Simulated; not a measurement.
# SiNi3: a test of stability by relaxation, part 2 of 2

Aim: for SiNi3, break the symmetry and see whether a relaxation comes back.

DFT PBEsol, scalar-relativistic, plane waves, PAW.

### 5 Relaxation of the disturbed structure

input.yaml

```yaml
crystal:
  lattice:
    - [-3.4612457518, 0.0, -3.4612457518]
    - [0.0, -3.4612457518, -3.4612457518]
    - [-3.4612457518, -3.4612457518, 0.0]
  atoms:
    - { symbol: Si, position: [0.4991005136, 0.4934821804, 0.512791528] }
    - { symbol: Si, position: [-0.013662094, -0.0022326988, 0.0020240686] }
    - { symbol: Ni, position: [-0.0160221821, 0.5119991617, 0.0114568402] }
    - { symbol: Ni, position: [0.4880634668, -0.0053628781, 0.4941985861] }
    - { symbol: Ni, position: [0.0291153056, 0.4897735137, 0.5044030476] }
    - { symbol: Ni, position: [0.5027183947, 0.0056067948, 0.0044449385] }
    - { symbol: Ni, position: [0.0183495517, 0.0051097561, 0.4750794039] }
    - { symbol: Ni, position: [0.4923370436, 0.5016241703, -0.0043984129] }
basis:
  ecutwfc: 420
kpoints:
  mp_grid: { grid: [8, 8, 8] }
hamiltonian:
  xc: pbesol
scf:
  occupations: { method: gaussian, width: 0.15 }
output:
  forces: true
  stress: true
  eigenvalues: true
relax:
  adjacent_minimum: "off"
  f_tol: 0.01
  max_steps: 80
  cell: { stress_tol: 0.1 }
```

Run with:

```sh
dft run input.yaml --threads 2 --pin off --max-ram 5120MiB --backend cpu --events-out ev --progress --plain --runs-dir out
```

Log:

```text
Warning: RAYON_NUM_THREADS=2 ignored (pool sized by the plan → 2); use --threads N
Engine: dft, x86_64-unknown-linux-gnu
Pseudopotentials: kind: paw
Pseudopotential: Si, paw, valence charge 4, recommended cutoff 420 eV (normal), Si.paw
Pseudopotential: Ni, paw, valence charge 18, recommended cutoff 420 eV (normal), Ni.paw
Functional definition: PBEsol
  exchange = pbesol_x
  correlation = pbesol_c
Crystal: 8 atoms, lattice volume = 82.933 Å³
Basis set: ecut = 420 eV, 1639 PW (Γ), exchange–correlation on 72×72×72 points (8 copies of the dense FFT grid, shifted against one another)
Bands: 70, of which v1, the nominal top of the filled ones, is band 58 counted from 1 (57 counted from 0)
Symmetry: 1 space group operations
Space group: P1 (ITA 1), of the structure as read, at distance tolerance 4.4e-5 Å
k-points: 260 of 512 (time reversal used)
Non-local potential: Si, projectors of the file, l = 0: 2, l = 1: 2, l = 2: 2
Non-local potential: Ni, projectors of the file, l = 0: 3, l = 1: 2, l = 2: 3, l = 3: 1
PAW form: soft (Blöchl's): semilocal exchange-correlation on the pseudo side does not see the compensation charge
PAW frozen core: Si, regenerated for the run's functional, and the local potential with it (the file was generated under x = pbe(κ = 0.804, μ = 0.2195149727645171), c = pbe(β = 0.06672455060314922))
PAW frozen core: Ni, regenerated for the run's functional, and the local potential with it (the file was generated under x = pbe(κ = 0.804, μ = 0.2195149727645171), c = pbe(β = 0.06672455060314922))
PAW one-centre angular grid: Si, 110 points (default); XC on 64 Gauss nodes
PAW one-centre angular grid: Ni, 590 points (default); XC on 64 Gauss nodes
Initial density: superposition of atomic densities (neutral atoms: chi_scale 0, normalization atom), corrected by the library's trained network
Initial wavefunctions: pseudopotential atomic-orbital guess
Functional: x = pbesol(κ = 0.804, μ = 0.12345679012345678), c = pbesol(β = 0.046)
SCF iter   1: F=—  HF=-36076.809216 eV  |F-HF|=—  |Δ(HF+E_count)|=         —  Δρ=2.15e-2  dr2=1.94e-1  ethr=1.77e-3  ⟨swp⟩=5.1  Hψ=62165  notcnv=0  defer=55
preconditioner: auto → Kerker (q_TF=auto, 2.885 Å⁻¹)  [metal: Δε(μ)=0.004 eV  Ē_g=7.611 eV  σ=0.150 eV  W_gap=0.01  n_scr=26 (ndim 8)  ℏωp=33.6 eV  f_vac=0.000  D(μ)=4.01/eV (n_scr^D=26)]
SCF iter   2: F=—  HF=-36076.772374 eV  |F-HF|=—  |Δ(HF+E_count)|=   3.68e-2  Δρ=5.04e-3  dr2=1.23e-2  ethr=1.67e-4  ⟨swp⟩=2.0  Hψ=32538  notcnv=0  defer=1012
SCF iter   3: F=—  HF=-36076.769468 eV  |F-HF|=—  |Δ(HF+E_count)|=   2.91e-3  Δρ=1.68e-3  dr2=2.13e-3  ethr=1.06e-5  ⟨swp⟩=2.1  Hψ=22285  notcnv=0  defer=1012
SCF iter   4: F=—  HF=-36076.768684 eV  |F-HF|=—  |Δ(HF+E_count)|=   7.85e-4  Δρ=5.29e-4  dr2=2.94e-4  ethr=1.84e-6  ⟨swp⟩=2.0  Hψ=24994  notcnv=0  defer=1012
SCF iter   5: F=—  HF=-36076.768630 eV  |F-HF|=—  |Δ(HF+E_count)|=   5.37e-5  Δρ=1.01e-4  dr2=1.50e-5  ethr=2.54e-7  ⟨swp⟩=2.0  Hψ=21888  notcnv=0  defer=1012
SCF iter   6: F=—  HF=-36076.768621 eV  |F-HF|=—  |Δ(HF+E_count)|=   8.83e-6  Δρ=3.66e-5  dr2=6.99e-7  ethr=1.29e-8  ⟨swp⟩=2.0  Hψ=26246  notcnv=0  defer=1012
SCF iter   7: F=—  HF=-36076.768621 eV  |F-HF|=—  |Δ(HF+E_count)|=   7.28e-8  Δρ=1.56e-5  dr2=1.27e-7  ethr=8.62e-11  ⟨swp⟩=9.7  Hψ=85951  notcnv=0
SCF iter   8: F=-36076.768621 eV  HF=-36076.768621 eV  |F-HF|=8.33e-9  |Δ(HF+E_count)|=   1.63e-8  Δρ=3.92e-6  dr2=1.10e-8  ethr=8.62e-11  ⟨swp⟩=4.0  Hψ=64499  notcnv=0
SCF 1 converged in 8 iterations: F = -36076.768621 eV  dr2 = 1.10e-8
relax step   1: F+E_penalty+E_count = -36076.76862095 eV  Δ(F+E_penalty+E_count) = +0.000e0 eV  max|allowed force component| = 1.684e0 eV/Å  Δτ_max = 0.0000 Å  P = +2.164 GPa  Ω = 82.933 Å³  (8 SCF iters, dr2 threshold 1.00e-7 eV, accepted)
Crystal: 8 atoms, lattice volume = 82.859 Å³
Initial density: handed on by an earlier stage of this run
Initial wavefunctions: those handed on with the density
iter 1 solved again at ethr=2.84e-5 eV; its pass at ethr=3.10e-3 eV (dr2=3.30e-2 eV) is discarded
SCF iter   1: F=—  HF=-36076.949019 eV  |F-HF|=—  |Δ(HF+E_count)|=         —  Δρ=4.74e-3  dr2=3.09e-2  ethr=2.84e-5  ⟨swp⟩=1.9  Hψ=66668  notcnv=0
preconditioner: auto → Kerker (q_TF=auto, 2.886 Å⁻¹)  [metal: Δε(μ)=0.002 eV  Ē_g=7.628 eV  σ=0.150 eV  W_gap=0.01  n_scr=26 (ndim 8)  ℏωp=33.6 eV  f_vac=0.001  D(μ)=3.88/eV (n_scr^D=26)]
SCF iter   2: F=—  HF=-36076.943916 eV  |F-HF|=—  |Δ(HF+E_count)|=   5.10e-3  Δρ=2.93e-3  dr2=1.45e-2  ethr=2.66e-5  ⟨swp⟩=1.0  Hψ=18200  notcnv=0
SCF iter   3: F=—  HF=-36076.939286 eV  |F-HF|=—  |Δ(HF+E_count)|=   4.63e-3  Δρ=5.70e-4  dr2=1.55e-4  ethr=1.25e-5  ⟨swp⟩=2.1  Hψ=26705  notcnv=0
SCF iter   4: F=—  HF=-36076.939273 eV  |F-HF|=—  |Δ(HF+E_count)|=   1.31e-5  Δρ=2.75e-4  dr2=3.49e-5  ethr=1.34e-7  ⟨swp⟩=2.0  Hψ=33303  notcnv=0
SCF iter   5: F=—  HF=-36076.939266 eV  |F-HF|=—  |Δ(HF+E_count)|=   7.12e-6  Δρ=4.99e-5  dr2=2.10e-6  ethr=3.01e-8  ⟨swp⟩=2.0  Hψ=25104  notcnv=0
SCF iter   6: F=-36076.939266 eV  HF=-36076.939266 eV  |F-HF|=3.52e-7  |Δ(HF+E_count)|=   3.17e-7  Δρ=2.61e-5  dr2=4.12e-7  ethr=6.90e-10  ⟨swp⟩=6.5  Hψ=79478  notcnv=0
SCF 2 converged in 6 iterations: F = -36076.939266 eV  dr2 = 4.12e-7
relax step   2: F+E_penalty+E_count = -36076.93926550 eV  Δ(F+E_penalty+E_count) = -1.706e-1 eV  max|allowed force component| = 9.715e-1 eV/Å  Δτ_max = 0.0337 Å  P = +1.252 GPa  Ω = 82.859 Å³  energy of the carried Pulay correction = +2.684e-5 eV  (6 SCF iters, dr2 threshold 8.00e-7 eV, accepted)
Crystal: 8 atoms, lattice volume = 83.225 Å³
iter 1 solved again at ethr=9.94e-5 eV; its pass at ethr=3.10e-3 eV (dr2=1.15e-1 eV) is discarded
SCF iter   1: F=—  HF=-36077.118050 eV  |F-HF|=—  |Δ(HF+E_count)|=         —  Δρ=1.13e-2  dr2=1.15e-1  ethr=9.94e-5  ⟨swp⟩=2.0  Hψ=79863  notcnv=0
preconditioner: auto → Kerker (q_TF=auto, 2.884 Å⁻¹)  [metal: Δε(μ)=0.020 eV  Ē_g=7.592 eV  σ=0.150 eV  W_gap=0.08  n_scr=26 (ndim 8)  ℏωp=33.6 eV  f_vac=0.001  D(μ)=3.87/eV (n_scr^D=26)]
SCF iter   2: F=—  HF=-36077.099136 eV  |F-HF|=—  |Δ(HF+E_count)|=   1.89e-2  Δρ=6.67e-3  dr2=4.93e-2  ethr=9.90e-5  ⟨swp⟩=1.0  Hψ=18200  notcnv=0
SCF iter   3: F=—  HF=-36077.083125 eV  |F-HF|=—  |Δ(HF+E_count)|=   1.60e-2  Δρ=1.10e-3  dr2=9.61e-4  ethr=4.25e-5  ⟨swp⟩=2.0  Hψ=26470  notcnv=0
SCF iter   4: F=—  HF=-36077.082942 eV  |F-HF|=—  |Δ(HF+E_count)|=   1.84e-4  Δρ=5.54e-4  dr2=1.50e-4  ethr=8.28e-7  ⟨swp⟩=2.0  Hψ=33140  notcnv=0
SCF iter   5: F=—  HF=-36077.082914 eV  |F-HF|=—  |Δ(HF+E_count)|=   2.80e-5  Δρ=1.27e-4  dr2=9.88e-6  ethr=1.29e-7  ⟨swp⟩=2.1  Hψ=25125  notcnv=0
SCF iter   6: F=—  HF=-36077.082912 eV  |F-HF|=—  |Δ(HF+E_count)|=   1.63e-6  Δρ=6.89e-5  dr2=3.01e-6  ethr=8.52e-9  ⟨swp⟩=2.1  Hψ=27384  notcnv=0
SCF iter   7: F=-36077.082911 eV  HF=-36077.082912 eV  |F-HF|=3.01e-7  |Δ(HF+E_count)|=   4.32e-7  Δρ=2.16e-5  dr2=3.01e-7  ethr=6.90e-10  ⟨swp⟩=4.2  Hψ=78600  notcnv=0
SCF 3 converged in 7 iterations: F = -36077.082911 eV  dr2 = 3.01e-7
relax step   3: F+E_penalty+E_count = -36077.08291135 eV  Δ(F+E_penalty+E_count) = -1.436e-1 eV  max|allowed force component| = 1.158e-2 eV/Å  Δτ_max = 0.1024 Å  P = -0.851 GPa  Ω = 83.225 Å³  energy of the carried Pulay correction = -1.056e-4 eV  (7 SCF iters, dr2 threshold 8.00e-7 eV, accepted)
[... 11 lines left out ...]
relax step   4: F+E_penalty+E_count = -36077.08326115 eV  Δ(F+E_penalty+E_count) = -3.498e-4 eV  max|allowed force component| = 3.327e-2 eV/Å  Δτ_max = 0.0023 Å  P = +0.787 GPa  Ω = 82.659 Å³  energy of the carried Pulay correction = +9.952e-5 eV  (6 SCF iters, dr2 threshold 8.00e-7 eV, accepted)
[... 11 lines left out ...]
relax step   5: F+E_penalty+E_count = -36077.08399947 eV  Δ(F+E_penalty+E_count) = -7.383e-4 eV  max|allowed force component| = 1.265e-3 eV/Å  Δτ_max = 0.0066 Å  P = +0.003 GPa  Ω = 82.926 Å³  energy of the carried Pulay correction = +2.467e-6 eV  (6 SCF iters, dr2 threshold 8.00e-7 eV, accepted)
Initial wavefunctions: pseudopotential atomic-orbital guess (no wavefunctions were taken with the density)
iter 1 solved again at ethr=2.17e-7 eV; its pass at ethr=3.10e-3 eV (dr2=2.52e-4 eV) is discarded
SCF iter   1: F=—  HF=-36077.083996 eV  |F-HF|=—  |Δ(HF+E_count)|=         —  Δρ=1.59e-6  dr2=2.64e-9  ethr=2.17e-7  ⟨swp⟩=3.0  Hψ=108995  notcnv=0
eigensolver tolerance schedule: the retry pair's looser diagonalisation over-reported the residual by 95331.41 of it (diagonalisation noise at an unbounded share of the residual, at the tolerance the schedule requests for it); recorded, not acted on — ethr = c·dr2/N_el stays at c = 1.0e-1
preconditioner: auto → Kerker (q_TF=auto, 2.885 Å⁻¹)  [metal: Δε(μ)=0.003 eV  Ē_g=7.619 eV  σ=0.150 eV  W_gap=0.01  n_scr=26 (ndim 8)  ℏωp=33.6 eV  f_vac=0.001  D(μ)=3.88/eV (n_scr^D=26)]
SCF iter   2: F=—  HF=-36077.083999 eV  |F-HF|=—  |Δ(HF+E_count)|=   3.73e-6  Δρ=9.14e-7  dr2=1.20e-9  ethr=2.28e-12  ⟨swp⟩=3.4  Hψ=48282  notcnv=0
iter 3 did not close the SCF: its close was put off for the readings that it lacked (scf_convergence_deferred on its scf_iter line)
SCF iter   3: F=-36077.083999 eV  HF=-36077.083999 eV  |F-HF|=1.24e-10  |Δ(HF+E_count)|=  3.35e-10  Δρ=3.76e-7  dr2=1.50e-10  ethr=1.03e-12  ⟨swp⟩=2.0  Hψ=25762  notcnv=0
iter 4 did not close the SCF: its close was put off for the readings that it lacked (scf_convergence_deferred on its scf_iter line)
SCF iter   4: F=-36077.083999 eV  HF=-36077.083999 eV  |F-HF|=3.64e-11  |Δ(HF+E_count)|=  3.64e-11  Δρ=2.20e-7  dr2=3.54e-11  ethr=1.00e-12  ⟨swp⟩=1.0  Hψ=18203  notcnv=0
iter 5 did not close the SCF: its close was put off for the readings that it lacked (scf_convergence_deferred on its scf_iter line)
SCF iter   5: F=-36077.083999 eV  HF=-36077.083999 eV  |F-HF|=7.28e-12  |Δ(HF+E_count)|=  1.46e-11  Δρ=4.06e-8  dr2=1.64e-12  ethr=1.00e-12  ⟨swp⟩=1.0  Hψ=18200  notcnv=0
iter 6 did not close the SCF: its close was put off for the readings that it lacked (scf_convergence_deferred on its scf_iter line)
SCF iter   6: F=-36077.083999 eV  HF=-36077.083999 eV  |F-HF|=7.28e-12  |Δ(HF+E_count)|=    0.00e0  Δρ=1.37e-8  dr2=1.38e-13  ethr=1.00e-12  ⟨swp⟩=1.0  Hψ=18200  notcnv=0
SCF iter   7: F=-36077.083999 eV  HF=-36077.083999 eV  |F-HF|=0.00e0  |Δ(HF+E_count)|=  7.28e-12  Δρ=1.01e-8  dr2=5.10e-14  ethr=1.00e-12  ⟨swp⟩=2.0  Hψ=45776  notcnv=0
SCF 6 converged in 7 iterations: F = -36077.083999 eV  dr2 = 5.10e-14
relax step   6: F+E_penalty+E_count = -36077.08399947 eV  Δ(F+E_penalty+E_count) = -9.677e-10 eV  max|allowed force component| = 1.272e-3 eV/Å  Δτ_max = 0.0000 Å  P = -0.000 GPa  Ω = 82.926 Å³  stress off target by 2.86e-3 GPa  SCF on the basis re-selected at this cell (its energy is not comparable with the rows above)  (7 SCF iters)
basis re-selected at this cell: Δ(F+E_penalty+E_count) = -9.677e-10 eV, ΔP = -0.003 GPa vs the last step (what re-selecting the basis moved, of the pressure what is left beyond the Pulay correction that the steps carried, after the strain that the cell walked since its last selection, with what the two solves' SCF thresholds leave and, on support functions, any second-order correction that the steps lacked; it is no measure of the basis error at this ecutwfc). This SCF's stress stands 2.86e-3 GPa from its target on what of the cell is left free (relax.cell.stress_tol is 1.00e-1 GPa) and its largest allowed force component is 1.27e-3 eV/Å (relax.f_tol is 1.00e-2 eV/Å): within both
SCF converged after 7 iterations
Free energy (F): -36077.083999 eV
Harris-Foulkes:  -36077.083999 eV  (|F-HF|=0.00e0)
Internal energy: -36077.040351 eV  (E = F + TS)
E sigma→0 (E₀):  -36077.062175 eV
Entropy (-TS):   -0.043649 eV (-5.456 meV/atom)
Fermi energy:    18.227184 eV
--- Per-component energies (eV) ---
  E_band       = -1611.848345
  E_kinetic    = 1800.309240
  E_local      = -22891.783981  (includes V_loc(G=0)·N_el)
  E_nonlocal   = 3866.910616
  E_hartree    = 9762.282546
  E_xc         = -626.903081
  E_vxc        = -763.876151  (∫ρ·V_xc dr)
  E_paw        = -10568.328339  (= ΣΔE_a)
  E_vpaw       = -3147.976062  (= ΣTr[D̂ρ^β])
  E_aug_tail   = 0.002926  (compensation charges beyond the density's cutoff)
  E_ewald      = -17420.777131
  E_core_change = 1.246854  (= ΣΔE_core)
  E_smearing   = -0.043649  (= −TS)
  E_closure    = 0.000000  (closes the sum)
  Σ components = -36077.083999   (vs F -36077.083999, Δ=0.00e0)
--- Forces (eV/Å), atoms counted from 1 ---
  atom   1  Si    -0.00020415     0.00057777    -0.00085050
  atom   2  Si    -0.00069138    -0.00006636    -0.00093390
  atom   3  Ni     0.00017561     0.00013909     0.00071912
  atom   4  Ni     0.00008137    -0.00127203     0.00047427
  atom   5  Ni     0.00019392    -0.00021300    -0.00013856
  atom   6  Ni    -0.00120868    -0.00001802    -0.00020725
  atom   7  Ni     0.00058970     0.00030858     0.00057801
  atom   8  Ni     0.00106363     0.00054398     0.00035880
  max |Σ_I F_I| component: 1.34e-8 eV/Å
--- Stress (GPa, compression-positive) ---
        0.000139      -0.000317      -0.000038
       -0.000317      -0.002781       0.000466
       -0.000038       0.000466       0.001794
  P = ⅓ Tr σ = -0.0003 GPa (-0.003 kbar)
--- Band table (eV; the first three rows and the last of 260) ---
  k-point 0: bands = ["-84.7520", "-84.7230", "-84.7229", "-84.7229", "-84.7087", "-84.7086", "-45.4060", "-45.4060", "-45.4060", "-45.3800", "-45.3800", "-45.3800", "-45.3320", "-45.3115", "-45.3115", "-45.3115", "-45.2488", "-45.2488", "-45.2488", "-45.1349", "-45.1349", "-45.1349", "-45.0996", "-45.0996", "5.9123", "9.8361", "13.0163", "13.6571", "13.6571", "13.6572", "13.8686", "13.8687", "14.2842", "14.2843", "14.2843", "14.4191", "14.4191", "14.4191", "15.8547", "15.8547", "15.8548", "16.5620", "16.5621", "16.5621", "16.6777", "16.6778", "16.6778", "16.8964", "16.8965", "17.2271", "17.2275", "17.2277", "17.5671", "17.5672", "17.6004", "17.9163", "18.0007", "18.0008", "18.0008", "18.2491", "18.2492", "18.2492", "19.6177", "22.3538", "22.3540", "22.3540", "23.3814", "24.6898", "24.6901", "28.9754"]
  k-point 1: bands = ["-84.7509", "-84.7240", "-84.7224", "-84.7224", "-84.7092", "-84.7092", "-45.4037", "-45.4027", "-45.4027", "-45.3806", "-45.3755", "-45.3755", "-45.3259", "-45.3136", "-45.3135", "-45.3091", "-45.2520", "-45.2520", "-45.2512", "-45.1430", "-45.1347", "-45.1347", "-45.1024", "-45.1024", "6.0546", "9.7992", "13.0589", "13.0660", "13.5429", "13.5430", "13.8189", "13.8189", "14.3644", "14.4067", "14.4069", "14.4593", "14.4594", "14.6036", "15.8468", "15.8469", "15.9233", "16.1566", "16.4507", "16.4508", "16.5536", "16.7295", "16.7296", "16.9435", "16.9436", "17.0795", "17.0797", "17.4932", "17.5270", "17.5618", "17.5619", "17.8490", "18.0053", "18.0449", "18.0450", "18.2078", "18.4761", "18.4762", "19.8404", "22.4265", "22.4266", "23.0822", "23.7842", "24.8748", "24.8751", "28.0605"]
  k-point 2: bands = ["-84.7478", "-84.7272", "-84.7209", "-84.7208", "-84.7108", "-84.7107", "-45.3984", "-45.3934", "-45.3934", "-45.3822", "-45.3645", "-45.3645", "-45.3178", "-45.3178", "-45.3073", "-45.3024", "-45.2620", "-45.2620", "-45.2580", "-45.1658", "-45.1338", "-45.1338", "-45.1097", "-45.1097", "6.4734", "9.5539", "12.3898", "13.1338", "13.3683", "13.3683", "13.6707", "13.6708", "14.1876", "14.5864", "14.5865", "14.6456", "14.6457", "14.8022", "15.6559", "15.7933", "15.7934", "16.0160", "16.1231", "16.2207", "16.2208", "16.7706", "16.7707", "16.9027", "16.9029", "17.0693", "17.0694", "17.4454", "17.4456", "17.6161", "17.6833", "17.7431", "18.0187", "18.1436", "18.2625", "18.2626", "18.8599", "18.8601", "20.4872", "22.6872", "22.6872", "24.8673", "24.8878", "25.4687", "25.4691", "26.3641"]
  k-point 259: bands = ["-84.7375", "-84.7375", "-84.7158", "-84.7158", "-84.7158", "-84.7158", "-45.3884", "-45.3884", "-45.3661", "-45.3661", "-45.3661", "-45.3661", "-45.2985", "-45.2985", "-45.2985", "-45.2985", "-45.2802", "-45.2802", "-45.2388", "-45.2388", "-45.1263", "-45.1263", "-45.1262", "-45.1262", "7.9934", "7.9938", "12.5642", "12.5644", "13.3230", "13.3232", "13.3240", "13.3243", "14.3814", "14.3814", "14.9315", "14.9315", "14.9323", "14.9323", "15.3753", "15.3754", "15.7538", "15.7539", "15.7550", "15.7552", "16.7986", "16.7987", "16.7992", "16.7993", "16.8268", "16.8269", "17.1568", "17.1569", "17.1576", "17.1576", "17.8782", "17.8783", "18.0665", "18.0666", "19.0021", "19.0022", "19.0029", "19.0029", "22.9639", "22.9642", "24.2781", "24.2785", "24.2801", "24.2804", "28.0038", "28.0038"]
--- Relaxed structure (5 steps of the walk, 5 accepted, 1 SCFs on fresh bases) ---
  F+E_penalty+E_count = -36077.08399947 eV   max|allowed force component| = 1.272e-3 eV/Å   (the final SCF, on the basis selected at the relaxed cell)
  cell:  # Å, volume = 82.9262 Å³
    - [-3.461142633803191, 1.6417786821296135e-6, -3.461110968197907]
    - [-4.113360515519415e-6, -3.461194884685403, -3.461105213058709]
    - [-3.4611459806559766, -3.4612039866773863, 4.988631467700484e-6]
  atoms:
    - { symbol: Si, position: [0.49996764154816026, 0.4999990925184407, 0.500031354396992] }
    - { symbol: Si, position: [-3.064916411783724e-5, -7.45862711549182e-6, -2.776769688137629e-6] }
    - { symbol: Ni, position: [-5.750900627887745e-5, 0.5001256548790912, 6.502720353468439e-5] }
    - { symbol: Ni, position: [0.5001033183001213, -0.0001314601563929263, 0.4999052654478127] }
    - { symbol: Ni, position: [9.426259427838812e-5, 0.49989423618412077, 0.5000991137472914] }
    - { symbol: Ni, position: [0.4998911931642392, 0.00011273447570503414, -0.00011663981940285284] }
    - { symbol: Ni, position: [-4.020657789107933e-6, 2.5322581776906664e-5, 0.4999705732659477] }
    - { symbol: Ni, position: [0.5000357631213861, 0.4999818782443741, 4.808252751220543e-5] }
```

Wall time 9.6 min (2 threads of AMD EPYC 7R43 (Zen 3), shared host); peak memory 1.3 GiB.

The steps of the relaxation:

| step | E - E(step 1) (eV/cell) | largest force component (eV/Å) | pressure (GPa) | volume (Å³) |
| --- | --- | --- | --- | --- |
| 1 | 0.0000 | 1.6836 | 2.16 | 82.93 |
| 2 | -0.1706 | 0.9715 | 1.25 | 82.86 |
| 3 | -0.3143 | 0.0116 | -0.85 | 83.22 |
| 4 | -0.3146 | 0.0333 | 0.79 | 82.66 |
| 5 | -0.3154 | 0.0013 | 0.00 | 82.93 |
| 6 | -0.3154 | 0.0013 | 0.00 | 82.93 |

Step 1 is the start. Step 6 repeats the geometry before it on a plane-wave basis chosen anew for that cell, so its energy need not be comparable with the rows above.

|  | before | after | change |
| --- | --- | --- | --- |
| a (Å) | 4.895 | 4.895 | 0.0 % |
| b (Å) | 4.895 | 4.895 | 0.0 % |
| c (Å) | 4.895 | 4.895 | 0.0 % |
| volume (Å³/atom) | 10.37 | 10.37 | 0.0 % |
| shortest distance (Å) | 2.322 | 2.447 | +5.4 % |
| space group (0.01 Å) | P1 | Pm-3m | changed |

### 6 What came out

The summary covers parts 1 to 2. Changes of volume or cell count from the first structure of part 1.

| quantity | value |
| --- | --- |
| cost of the disturbance | 39.4 meV/atom |
| end of the relaxation, from the reference | -0.0 meV/atom |
| final space group | Pm-3m (tolerance 0.05 Å; reference Pm-3m) |
| volume change | -0.01 % |

**Reading.** The relaxation returns to the undisturbed structure, within 1.5 meV/atom: a sign of a true local minimum against this disturbance. The final runs have no spin polarisation, so a magnetic state may lie lower.
